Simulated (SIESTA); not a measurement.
**In3Cu under changes of volume**

One of the cells (22.971 Å³/atom); the others are scaled copies at fixed shape and fractional positions:

```
CELL_PARAMETERS angstrom
4.51246 0.00000 0.00000
0.00000 4.51246 0.00000
0.00000 0.00000 4.51246
ATOMIC_POSITIONS crystal
In 0.50000 0.50000 0.00000
In 0.50000 0.00000 0.50000
In 0.00000 0.50000 0.50000
Cu 0.00000 0.00000 0.00000
```

The cell comes from a database or a generator and needn't be the stable form of this composition.

- Program: SIESTA 5.4.2
- Functional: PBEsol
- Potentials or basis: PseudoDojo 0.4 standard (PBEsol files)
- Basis: DZP (energy shift 0.003 Ry; two zetas on semicore shells)
- Grid cutoff: 800 Ry
- Energy shift: 0.003 Ry
- k mesh: 6 × 6 × 6
- Occupations: fermi-dirac, width 0.05 eV
- Spin: no spin polarisation

```tsv
volume (Å³/atom)	energy over the lowest point (meV/atom)	pressure (GPa)
21.169	0.02	0.5
21.620	0.00	-0.6
22.070	2.73	-1.4
22.971	16.01	-3.2
23.421	26.23	-4.0
23.872	?	?
```

What does the run at 23.872 Å³/atom give?

Energy over the lowest point 38.35 meV/atom; pressure -4.6 GPa.

Worked out: A Birch-Murnaghan fit of order 3 (a polynomial in V^(-2/3)) to the other rows has its minimum at 21.40 Å³/atom with B0 = V·E''(V) = 48 GPa (rough, since the energies scatter). It gives 38.71 meV/atom at 23.872 Å³/atom, against the run's 38.35, and -dE/dV = -4.8 GPa, against -4.6.

Energies are extrapolated to zero smearing.

Caveats: short orbitals over semicore shells can move pressures by several GPa; the basis of atomic orbitals isn't converged, which shifts pressures, moduli and gaps.

Timing: 6 timed runs behind this (PBEsol single point; inputs of 4 atoms) needed 3.3 to 4.3 min of wall time each (median 3.7 min), on one thread of Intel Xeon 6975P-C (Granite Rapids). Launch command of the longest: `siesta < In3Cu.fdf > In3Cu.out 2>&1`. The hosts were shared with other jobs, which can slow a run.
